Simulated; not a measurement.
# LaAl3Ag: elastic constants

This session takes LaAl3Ag and sets out to relax to small forces and stress and compute the elastic constants.

Program: an electronic-structure code. Level of theory: DFT PBE, scalar-relativistic, plane waves, PAW. These are calculated values, not measurements.

2 further runs of the same task are left out: 2 set aside as unsound or not needed.

**The experiment to reproduce.**

“Ferromagnetism in orthorhombic RAgAl3 (R = Ce and Pr) compounds”, 2016, arxiv:1605.04261 reports, for a ceramic of LaAl3Ag: debye temperature 455 K.

The results are compared with them further down.

**1. The structure to begin with**

Symmetry: Cmcm, No. 63, orthorhombic system. The conventional cell has a = 6.365 Å, b = 10.849 Å, c = 6.147 Å, α = 90.00°, β = 90.00°, γ = 90.00°. La (site symmetry m2m) has 12 Al at 3.27 to 3.52 Å and 4 Ag at 3.39 to 3.56 Å as nearest neighbours. Al (site symmetry m2m) has 1 Ag at 2.55 Å and 4 Al at 2.68 Å as nearest neighbours. Al (site symmetry 2) is surrounded by 2 Ag at 2.63 Å and 3 Al at 2.68 to 2.84 Å. Around Ag (site symmetry m2m) lie 5 Al at 2.55 to 2.63 Å.

Structure file:

```cif
data_structure
_symmetry_space_group_name_H-M 'Cmcm'
_symmetry_Int_Tables_number 63
_cell_length_a 6.3648
_cell_length_b 10.8490
_cell_length_c 6.1467
_cell_angle_alpha 90.000
_cell_angle_beta 90.000
_cell_angle_gamma 90.000
_cell_volume 424.44
loop_
_atom_site_label
_atom_site_type_symbol
_atom_site_symmetry_multiplicity
_atom_site_Wyckoff_symbol
_atom_site_fract_x
_atom_site_fract_y
_atom_site_fract_z
_atom_site_occupancy
La1 La 4 c 0.50000 0.25696 0.25000 1
Al1 Al 4 c 0.50000 0.84565 0.25000 1
Al2 Al 8 e 0.72318 0.00000 0.50000 1
Ag1 Ag 4 c 0.50000 0.61061 0.25000 1
```

It is the result of an earlier relaxation at this level (volume 21.22 Å³/atom; gap on the mesh: none (metal)).

**2. A stricter relaxation, with the smearing for a metal**

The response runs start from a cell at rest, found with their own mesh and filling of the bands.

File input.yaml:

```yaml
crystal:
  lattice:
    - [3.1824055902, -5.4244970017, 0.0]
    - [3.1824055902, 5.4244970017, 0.0]
    - [0.0, 0.0, 6.1467066886]
  atoms:
    - { symbol: La, position: [0.2430352426, 0.7569647574, 0.25] }
    - { symbol: La, position: [0.7569647574, 0.2430352426, 0.75] }
    - { symbol: Al, position: [0.6543490382, 0.3456509618, 0.25] }
    - { symbol: Al, position: [0.3456509618, 0.6543490382, 0.75] }
    - { symbol: Al, position: [0.7231769739, 0.7231769739, 0.5] }
    - { symbol: Al, position: [0.7231769739, 0.7231769739, 0.0] }
    - { symbol: Al, position: [0.2768230261, 0.2768230261, 0.5] }
    - { symbol: Al, position: [0.2768230261, 0.2768230261, 0.0] }
    - { symbol: Ag, position: [0.8893899899, 0.1106100101, 0.25] }
    - { symbol: Ag, position: [0.1106100101, 0.8893899899, 0.75] }
basis:
  ecutwfc: 420
kpoints:
  mp_grid: { grid: [6, 6, 6] }
hamiltonian:
  xc: pbe
scf:
  occupations: { method: fermi_dirac, width: 0.15 }
output:
  forces: true
  stress: true
  eigenvalues: true
relax:
  adjacent_minimum: "off"
  f_tol: 0.001
  max_steps: 60
  cell: { stress_tol: 0.01 }
```

Started as:

```console
> dft run input.yaml --threads 4 --pin off --max-ram 10240MiB --backend cpu --events-out ev --progress --plain --runs-dir out
```

The program printed:

```text
Warning: RAYON_NUM_THREADS=4 ignored (pool sized by the plan → 4); use --threads N
band count auto-derived: 51 (N_el = 78.0; filled up to band 39; 49 by the electrons, moments and atoms)
Engine: dft, x86_64-unknown-linux-gnu
Pseudopotentials: kind: paw
Pseudopotential: La, paw, valence charge 11, recommended cutoff 420 eV (normal), La.paw
Pseudopotential: Al, paw, valence charge 3, recommended cutoff 420 eV (normal), Al.paw
Pseudopotential: Ag, paw, valence charge 19, recommended cutoff 420 eV (normal), Ag.paw
Functional definition: PBE
  parameter kappa = 0.804
  parameter beta = 0.06672455060314922
  exchange = pbe_x(kappa = kappa, mu = beta*pi^2/3)
  correlation = pbe_c(beta = beta)
Crystal: 10 atoms, lattice volume = 212.221 Å³
Basis set: ecut = 420 eV, 4181 PW (Γ), exchange–correlation on 90×90×90 points (8 copies of the dense FFT grid, shifted against one another)
Bands: 51, of which v1, the nominal top of the filled ones, is band 39 counted from 1 (38 counted from 0)
Symmetry: 8 space group operations
Space group: Cmcm (ITA 63), of the structure as read, at distance tolerance 6.0e-5 Å
k-points: 52 of 216
Non-local potential: La, projectors of the file, l = 0: 3, l = 1: 2, l = 2: 2, l = 3: 3
Non-local potential: Al, projectors of the file, l = 0: 2, l = 1: 2, l = 2: 1
Non-local potential: Ag, projectors of the file, l = 0: 3, l = 1: 2, l = 2: 2, l = 3: 1
PAW form: soft (Blöchl's): semilocal exchange-correlation on the pseudo side does not see the compensation charge
PAW one-centre angular grid: La, 590 points (default); XC on 64 Gauss nodes
PAW one-centre angular grid: Al, 110 points (default); XC on 64 Gauss nodes
PAW one-centre angular grid: Ag, 590 points (default); XC on 64 Gauss nodes
Initial density: superposition of atomic densities (neutral atoms: chi_scale 0, normalization atom), corrected by the library's trained network
Initial wavefunctions: pseudopotential atomic-orbital guess
Functional: x = pbe(κ = 0.804, μ = 0.2195149727645171), c = pbe(β = 0.06672455060314922)
SCF iter   1: F=—  HF=-30910.865089 eV  |F-HF|=—  |Δ(HF+E_count)|=         —  Δρ=2.27e-3  dr2=2.33e-2  ethr=1.77e-3  ⟨swp⟩=6.9  Hψ=10753  notcnv=0
preconditioner: auto → Kerker (q_TF=auto, 2.309 Å⁻¹)  [metal: Δε(μ)=0.033 eV  Ē_g=8.274 eV  σ=0.150 eV  W_gap=0.06  n_scr=44 (ndim 8)  ℏωp=19.4 eV  f_vac=0.000  D(μ)=3.46/eV (n_scr^D=20)]
SCF iter   2: F=—  HF=-30910.867529 eV  |F-HF|=—  |Δ(HF+E_count)|=   2.44e-3  Δρ=1.21e-3  dr2=6.45e-3  ethr=2.99e-5  ⟨swp⟩=2.3  Hψ=4436  notcnv=0
SCF iter   3: F=—  HF=-30910.866565 eV  |F-HF|=—  |Δ(HF+E_count)|=   9.64e-4  Δρ=5.69e-4  dr2=8.20e-4  ethr=8.27e-6  ⟨swp⟩=2.2  Hψ=4514  notcnv=0
SCF iter   4: F=—  HF=-30910.866401 eV  |F-HF|=—  |Δ(HF+E_count)|=   1.64e-4  Δρ=1.40e-4  dr2=8.84e-5  ethr=1.05e-6  ⟨swp⟩=2.2  Hψ=4462  notcnv=0
SCF iter   5: F=—  HF=-30910.866320 eV  |F-HF|=—  |Δ(HF+E_count)|=   8.07e-5  Δρ=5.79e-5  dr2=9.18e-6  ethr=1.13e-7  ⟨swp⟩=2.1  Hψ=3620  notcnv=0
SCF iter   6: F=—  HF=-30910.866320 eV  |F-HF|=—  |Δ(HF+E_count)|=   1.49e-7  Δρ=9.39e-6  dr2=3.31e-7  ethr=1.18e-8  ⟨swp⟩=2.1  Hψ=3933  notcnv=0
SCF iter   7: F=-30910.866320 eV  HF=-30910.866320 eV  |F-HF|=7.82e-9  |Δ(HF+E_count)|=   1.27e-8  Δρ=2.48e-6  dr2=1.46e-8  ethr=1.28e-10  ⟨swp⟩=9.6  Hψ=12710  notcnv=0
SCF 1 converged in 7 iterations: F = -30910.866320 eV  dr2 = 1.46e-8
relax step   1: F+E_penalty+E_count = -30910.86631976 eV  Δ(F+E_penalty+E_count) = +0.000e0 eV  max|allowed force component| = 1.730e-2 eV/Å  Δτ_max = 0.0000 Å  P = +0.098 GPa  Ω = 212.221 Å³  (7 SCF iters, dr2 threshold 1.00e-7 eV, accepted)
Crystal: 10 atoms, lattice volume = 212.670 Å³
Basis set: ecut = 420 eV, 4173 PW (Γ), exchange–correlation on 90×90×90 points (8 copies of the dense FFT grid, shifted against one another)
Initial density: handed on by an earlier stage of this run
Initial wavefunctions: those handed on with the density
iter 1 solved again at ethr=9.90e-7 eV; its pass at ethr=3.10e-3 eV (dr2=7.73e-4 eV) is discarded
SCF iter   1: F=—  HF=-30910.866960 eV  |F-HF|=—  |Δ(HF+E_count)|=         —  Δρ=4.13e-4  dr2=8.89e-4  ethr=9.90e-7  ⟨swp⟩=3.1  Hψ=13634  notcnv=0
preconditioner: auto → Kerker (q_TF=auto, 2.308 Å⁻¹)  [metal: Δε(μ)=0.048 eV  Ē_g=8.304 eV  σ=0.150 eV  W_gap=0.08  n_scr=44 (ndim 8)  ℏωp=19.4 eV  f_vac=0.000  D(μ)=3.48/eV (n_scr^D=20)]
SCF iter   2: F=—  HF=-30910.866821 eV  |F-HF|=—  |Δ(HF+E_count)|=   1.40e-4  Δρ=2.07e-4  dr2=2.36e-4  ethr=9.90e-7  ⟨swp⟩=2.0  Hψ=3368  notcnv=0
SCF iter   3: F=—  HF=-30910.866768 eV  |F-HF|=—  |Δ(HF+E_count)|=   5.29e-5  Δρ=9.64e-5  dr2=6.25e-5  ethr=3.03e-7  ⟨swp⟩=3.0  Hψ=4611  notcnv=0
SCF iter   4: F=—  HF=-30910.866668 eV  |F-HF|=—  |Δ(HF+E_count)|=   1.00e-4  Δρ=2.20e-5  dr2=1.30e-6  ethr=8.02e-8  ⟨swp⟩=2.1  Hψ=3787  notcnv=0
SCF iter   5: F=-30910.866668 eV  HF=-30910.866668 eV  |F-HF|=1.55e-8  |Δ(HF+E_count)|=   5.13e-8  Δρ=5.76e-6  dr2=6.82e-8  ethr=1.98e-10  ⟨swp⟩=8.4  Hψ=13932  notcnv=0
SCF 2 converged in 5 iterations: F = -30910.866668 eV  dr2 = 6.82e-8
relax step   2: F+E_penalty+E_count = -30910.86666768 eV  Δ(F+E_penalty+E_count) = -3.479e-4 eV  max|allowed force component| = 6.141e-3 eV/Å  Δτ_max = 0.0055 Å  P = -0.061 GPa  Ω = 212.670 Å³  energy of the carried Pulay correction = -1.130e-4 eV  (5 SCF iters, dr2 threshold 1.55e-7 eV, accepted)
Crystal: 10 atoms, lattice volume = 212.519 Å³
iter 1 solved again at ethr=7.89e-8 eV; its pass at ethr=3.10e-3 eV (dr2=6.16e-5 eV) is discarded
SCF iter   1: F=—  HF=-30910.866854 eV  |F-HF|=—  |Δ(HF+E_count)|=         —  Δρ=1.18e-4  dr2=7.65e-5  ethr=7.89e-8  ⟨swp⟩=2.7  Hψ=13302  notcnv=0
preconditioner: auto → Kerker (q_TF=auto, 2.309 Å⁻¹)  [metal: Δε(μ)=0.049 eV  Ē_g=8.299 eV  σ=0.150 eV  W_gap=0.08  n_scr=44 (ndim 8)  ℏωp=19.4 eV  f_vac=0.000  D(μ)=3.48/eV (n_scr^D=20)]
SCF iter   2: F=—  HF=-30910.866858 eV  |F-HF|=—  |Δ(HF+E_count)|=   4.89e-6  Δρ=5.47e-5  dr2=1.64e-5  ethr=7.89e-8  ⟨swp⟩=2.1  Hψ=3703  notcnv=0
SCF iter   3: F=—  HF=-30910.866769 eV  |F-HF|=—  |Δ(HF+E_count)|=   8.93e-5  Δρ=2.37e-5  dr2=4.30e-6  ethr=2.11e-8  ⟨swp⟩=2.8  Hψ=4535  notcnv=0
SCF iter   4: F=—  HF=-30910.866768 eV  |F-HF|=—  |Δ(HF+E_count)|=   1.05e-6  Δρ=5.48e-6  dr2=8.30e-8  ethr=5.51e-9  ⟨swp⟩=2.1  Hψ=3758  notcnv=0
SCF iter   5: F=-30910.866768 eV  HF=-30910.866768 eV  |F-HF|=1.14e-9  |Δ(HF+E_count)|=   1.23e-8  Δρ=1.53e-6  dr2=4.29e-9  ethr=2.78e-11  ⟨swp⟩=6.3  Hψ=11971  notcnv=0
SCF 3 converged in 5 iterations: F = -30910.866768 eV  dr2 = 4.29e-9
relax step   3: F+E_penalty+E_count = -30910.86676815 eV  Δ(F+E_penalty+E_count) = -1.005e-4 eV  max|allowed force component| = 2.291e-3 eV/Å  Δτ_max = 0.0010 Å  P = -0.008 GPa  Ω = 212.519 Å³  energy of the carried Pulay correction = -7.514e-5 eV  (5 SCF iters, dr2 threshold 2.17e-8 eV, accepted)
[... 10 lines left out ...]
relax step   4: F+E_penalty+E_count = -30910.86677983 eV  Δ(F+E_penalty+E_count) = -1.168e-5 eV  max|allowed force component| = 9.278e-4 eV/Å  Δτ_max = 0.0005 Å  P = +0.001 GPa  Ω = 212.495 Å³  energy of the carried Pulay correction = -6.891e-5 eV  (6 SCF iters, dr2 threshold 7.88e-10 eV, accepted)
[... 12 lines left out ...]
relax step   5: F+E_penalty+E_count = -30910.86678905 eV  Δ(F+E_penalty+E_count) = -9.223e-6 eV  max|allowed force component| = 1.087e-3 eV/Å  Δτ_max = 0.0014 Å  P = +0.004 GPa  Ω = 212.481 Å³  energy of the carried Pulay correction = -6.548e-5 eV  (8 SCF iters, accepted)
[... 10 lines left out ...]
relax step   6: F+E_penalty+E_count = -30910.86678705 eV  Δ(F+E_penalty+E_count) = +2.008e-6 eV  max|allowed force component| = 1.892e-3 eV/Å  Δτ_max = 0.0007 Å  P = -0.000 GPa  Ω = 212.490 Å³  energy of the carried Pulay correction = -6.782e-5 eV  (7 SCF iters, dr2 threshold 7.38e-11 eV, accepted)
[... 9 lines left out ...]
relax step   7: F+E_penalty+E_count = -30910.86678854 eV  Δ(F+E_penalty+E_count) = -1.490e-6 eV  max|allowed force component| = 5.506e-5 eV/Å  Δτ_max = 0.0004 Å  P = +0.000 GPa  Ω = 212.489 Å³  energy of the carried Pulay correction = -6.750e-5 eV  (6 SCF iters, dr2 threshold 2.24e-10 eV, accepted)
Initial wavefunctions: pseudopotential atomic-orbital guess (no wavefunctions were taken with the density)
iter 1 solved again at ethr=5.20e-7 eV; its pass at ethr=3.10e-3 eV (dr2=4.05e-4 eV) is discarded
SCF iter   1: F=—  HF=-30910.866897 eV  |F-HF|=—  |Δ(HF+E_count)|=         —  Δρ=3.62e-6  dr2=4.94e-9  ethr=5.20e-7  ⟨swp⟩=4.4  Hψ=18366  notcnv=0
eigensolver tolerance schedule: the retry pair's looser diagonalisation over-reported the residual by 82104.86 of it (diagonalisation noise at an unbounded share of the residual, at the tolerance the schedule requests for it); recorded, not acted on — ethr = c·dr2/N_el stays at c = 1.0e-1
SCF iter   2: F=—  HF=-30910.866832 eV  |F-HF|=—  |Δ(HF+E_count)|=   6.52e-5  Δρ=1.69e-6  dr2=1.01e-9  ethr=6.33e-12  ⟨swp⟩=5.0  Hψ=9289  notcnv=0
SCF iter   3: F=—  HF=-30910.866832 eV  |F-HF|=—  |Δ(HF+E_count)|=   7.95e-9  Δρ=7.53e-7  dr2=2.07e-10  ethr=1.29e-12  ⟨swp⟩=3.0  Hψ=4818  notcnv=0
SCF iter   4: F=—  HF=-30910.866832 eV  |F-HF|=—  |Δ(HF+E_count)|=   2.04e-9  Δρ=7.49e-8  dr2=1.10e-11  ethr=1.00e-12  ⟨swp⟩=2.0  Hψ=3858  notcnv=0
SCF iter   5: F=-30910.866832 eV  HF=-30910.866832 eV  |F-HF|=7.28e-12  |Δ(HF+E_count)|=  1.38e-10  Δρ=3.08e-8  dr2=2.34e-12  ethr=1.00e-12  ⟨swp⟩=6.3  Hψ=12403  notcnv=0
SCF 8 converged in 5 iterations: F = -30910.866832 eV  dr2 = 2.34e-12
relax step   8: F+E_penalty+E_count = -30910.86683179 eV  Δ(F+E_penalty+E_count) = -4.326e-5 eV  max|allowed force component| = 5.416e-5 eV/Å  Δτ_max = 0.0000 Å  P = +0.000 GPa  Ω = 212.489 Å³  stress off target by 2.51e-3 GPa  SCF on the basis re-selected at this cell (its energy is not comparable with the rows above)  (5 SCF iters)
basis re-selected at this cell: Δ(F+E_penalty+E_count) = -4.326e-5 eV, ΔP = +0.000 GPa vs the last step (what re-selecting the basis moved, of the pressure what is left beyond the Pulay correction that the steps carried, after the strain that the cell walked since its last selection, with what the two solves' SCF thresholds leave and, on support functions, any second-order correction that the steps lacked; it is no measure of the basis error at this ecutwfc). This SCF's stress stands 2.51e-3 GPa from its target on what of the cell is left free (relax.cell.stress_tol is 1.00e-2 GPa) and its largest allowed force component is 5.42e-5 eV/Å (relax.f_tol is 1.00e-3 eV/Å): within both
SCF converged after 5 iterations
Free energy (F): -30910.866832 eV
Harris-Foulkes:  -30910.866832 eV  (|F-HF|=7.28e-12)
Internal energy: -30910.603828 eV  (E = F + TS)
E sigma→0 (E₀):  -30910.735330 eV
Entropy (-TS):   -0.263003 eV (-26.300 meV/atom)
Fermi energy:    10.130241 eV
--- Per-component energies (eV) ---
  E_band       = -782.561325
  E_kinetic    = 1569.524422
  E_local      = -8328.171408  (includes V_loc(G=0)·N_el)
  E_nonlocal   = 406.638723
  E_hartree    = 3736.342741
  E_xc         = -886.971118
  E_vxc        = -938.984787  (∫ρ·V_xc dr)
  E_paw        = -21435.920506  (= ΣΔE_a)
  E_vpaw       = -964.254408  (= ΣTr[D̂ρ^β])
  E_aug_tail   = 0.000607  (compensation charges beyond the density's cutoff)
  E_ewald      = -5972.047288
  E_smearing   = -0.263003  (= −TS)
  E_closure    = 0.000000  (closes the sum)
  Σ components = -30910.866832   (vs F -30910.866832, Δ=0.00e0)
--- Forces (eV/Å), atoms counted from 1 ---
  atom   1  La     0.00000000     0.00005416    -0.00000000
  atom   2  La    -0.00000000    -0.00005416     0.00000000
  atom   3  Al    -0.00000000     0.00000768     0.00000000
  atom   4  Al     0.00000000    -0.00000768    -0.00000000
  atom   5  Al     0.00000854    -0.00000000     0.00000000
  atom   6  Al     0.00000854     0.00000000    -0.00000000
  atom   7  Al    -0.00000854     0.00000000    -0.00000000
  atom   8  Al    -0.00000854    -0.00000000     0.00000000
  atom   9  Ag     0.00000000    -0.00002371    -0.00000000
  atom  10  Ag    -0.00000000     0.00002371     0.00000000
  max |Σ_I F_I| component: 1.39e-17 eV/Å
--- Stress (GPa, compression-positive) ---
        0.002514       0.000000       0.000000
        0.000000       0.000287      -0.000000
        0.000000      -0.000000      -0.001622
  P = ⅓ Tr σ = 0.0004 GPa (0.004 kbar)
--- Band table (eV; the first three rows and the last of 52) ---
  k-point 0: bands = ["-82.8696", "-82.8696", "-46.3330", "-46.3324", "-46.3103", "-46.3102", "-46.3045", "-46.3035", "-22.5232", "-22.5053", "-6.3445", "-6.3220", "-6.3153", "-6.2727", "-6.1744", "-6.1440", "1.2309", "3.7215", "3.8760", "4.1461", "4.3123", "4.4823", "4.5790", "4.5798", "4.6264", "4.6794", "4.9186", "5.1834", "5.5558", "5.7970", "6.0025", "6.8186", "7.2487", "7.8634", "8.2655", "8.4243", "8.7754", "8.9842", "9.6948", "9.9124", "11.1346", "11.5250", "11.5897", "11.7494", "11.8597", "11.9479", "12.0358", "12.0361", "12.0919", "12.1225", "12.1230"]
  k-point 1: bands = ["-82.8696", "-82.8696", "-46.3330", "-46.3325", "-46.3103", "-46.3102", "-46.3044", "-46.3036", "-22.5219", "-22.5064", "-6.3375", "-6.3115", "-6.3104", "-6.2746", "-6.1905", "-6.1563", "1.3511", "3.4376", "3.8908", "4.1975", "4.2593", "4.4728", "4.5515", "4.6091", "4.6109", "4.6353", "4.8991", "5.0684", "5.8744", "5.9344", "6.0463", "6.9545", "7.0729", "7.9833", "8.0853", "8.3140", "8.8714", "8.9322", "9.5335", "10.6025", "11.0377", "11.3524", "11.6278", "11.7006", "11.7948", "11.9439", "12.0222", "12.0275", "12.1043", "12.1171", "12.1224"]
  k-point 2: bands = ["-82.8696", "-82.8696", "-46.3329", "-46.3326", "-46.3103", "-46.3102", "-46.3043", "-46.3038", "-22.5186", "-22.5096", "-6.3155", "-6.3017", "-6.2807", "-6.2785", "-6.2306", "-6.1895", "1.6953", "2.8441", "3.9418", "4.1485", "4.2531", "4.4030", "4.4813", "4.5654", "4.6599", "4.6624", "4.9011", "5.0110", "6.1280", "6.1626", "6.4637", "6.8214", "7.2150", "7.2292", "8.4594", "8.5438", "8.9058", "9.1073", "9.2557", "9.9955", "11.4085", "11.5625", "11.7133", "11.7963", "11.9315", "11.9446", "11.9734", "11.9875", "12.0685", "12.1011", "12.1044"]
  k-point 51: bands = ["-82.8696", "-82.8696", "-46.3327", "-46.3327", "-46.3102", "-46.3102", "-46.3040", "-46.3040", "-22.5139", "-22.5139", "-6.3092", "-6.3092", "-6.2736", "-6.2736", "-6.2383", "-6.2383", "2.6089", "2.6089", "4.1190", "4.1190", "4.2519", "4.2519", "4.5824", "4.5824", "4.6544", "4.6544", "4.8190", "4.8190", "5.3707", "5.3707", "6.6077", "6.6077", "7.0297", "7.0297", "9.2669", "9.2669", "9.7635", "9.7635", "10.0971", "10.0971", "10.9433", "10.9433", "11.3195", "11.3195", "11.6802", "11.6802", "12.0046", "12.0046", "12.0731", "12.0731", "12.1185"]
--- Relaxed structure (7 steps of the walk, 7 accepted, 1 SCFs on fresh bases) ---
  F+E_penalty+E_count = -30910.86683179 eV   max|allowed force component| = 5.416e-5 eV/Å   (the final SCF, on the basis selected at the relaxed cell)
  cell:  # Å, volume = 212.4890 Å³
    - [3.184645366809927, -5.41596833829817, -1.6986624179171623e-19]
    - [3.184645366809927, 5.41596833829817, 1.6986624179171406e-19]
    - [-2.0838979396156917e-33, 1.9248198759465826e-19, 6.159838293144998]
  atoms:
    - { symbol: La, position: [0.24253057670219974, 0.7574694232978003, 0.25] }
    - { symbol: La, position: [0.7574694232978003, 0.24253057670219974, 0.75] }
    - { symbol: Al, position: [0.6543888686536163, 0.3456111313463835, 0.25] }
    - { symbol: Al, position: [0.3456111313463835, 0.6543888686536163, 0.75] }
    - { symbol: Al, position: [0.7227090859464262, 0.7227090859464262, 0.5] }
    - { symbol: Al, position: [0.7227090859464262, 0.7227090859464262, -1.9587274826638144e-33] }
    - { symbol: Al, position: [0.27729091405357364, 0.27729091405357364, 0.5] }
    - { symbol: Al, position: [0.27729091405357364, 0.27729091405357364, 1.8953559126806563e-33] }
    - { symbol: Ag, position: [0.8896831266799543, 0.11031687332004553, 0.25] }
    - { symbol: Ag, position: [0.11031687332004553, 0.8896831266799543, 0.75] }
```

Wall time 2 min (4 threads of Intel Xeon at 2.70GHz, shared host); peak memory 0.96 GiB.

Step by step:

| step | energy from step 1 (eV/cell) | largest force component (eV/Å) | pressure (GPa) | volume (Å³) |
| --- | --- | --- | --- | --- |
| 1 | 0.0000 | 0.0173 | 0.10 | 212.22 |
| 2 | -0.0003 | 0.0061 | -0.06 | 212.67 |
| 3 | -0.0004 | 0.0023 | -0.01 | 212.52 |
| 4 | -0.0005 | 0.0009 | 0.00 | 212.49 |
| 5 | -0.0005 | 0.0011 | 0.00 | 212.48 |
| 6 | -0.0005 | 0.0019 | 0.00 | 212.49 |
| 7 | -0.0005 | 0.0001 | 0.00 | 212.49 |
| 8 | -0.0005 | 0.0001 | 0.00 | 212.49 |

Step 1 is the start. Step 8 repeats the geometry before it on a plane-wave basis chosen anew for that cell, so its energy need not be comparable with the rows above.

Lengths and angles in the start's conventional setting:

|  | before | after | change |
| --- | --- | --- | --- |
| a (Å) | 6.365 | 6.369 | +0.1 % |
| b (Å) | 10.849 | 10.832 | -0.2 % |
| c (Å) | 6.147 | 6.160 | +0.2 % |
| volume (Å³/atom) | 21.22 | 21.25 | +0.1 % |
| shortest distance (Å) | 2.550 | 2.549 | 0.0 % |
| space group (0.01 Å) | Cmcm | Cmcm | same |

Forces and stress were held to the start's 8 operations: a distortion of lower symmetry was not tested.

[end of part 1 of 2]
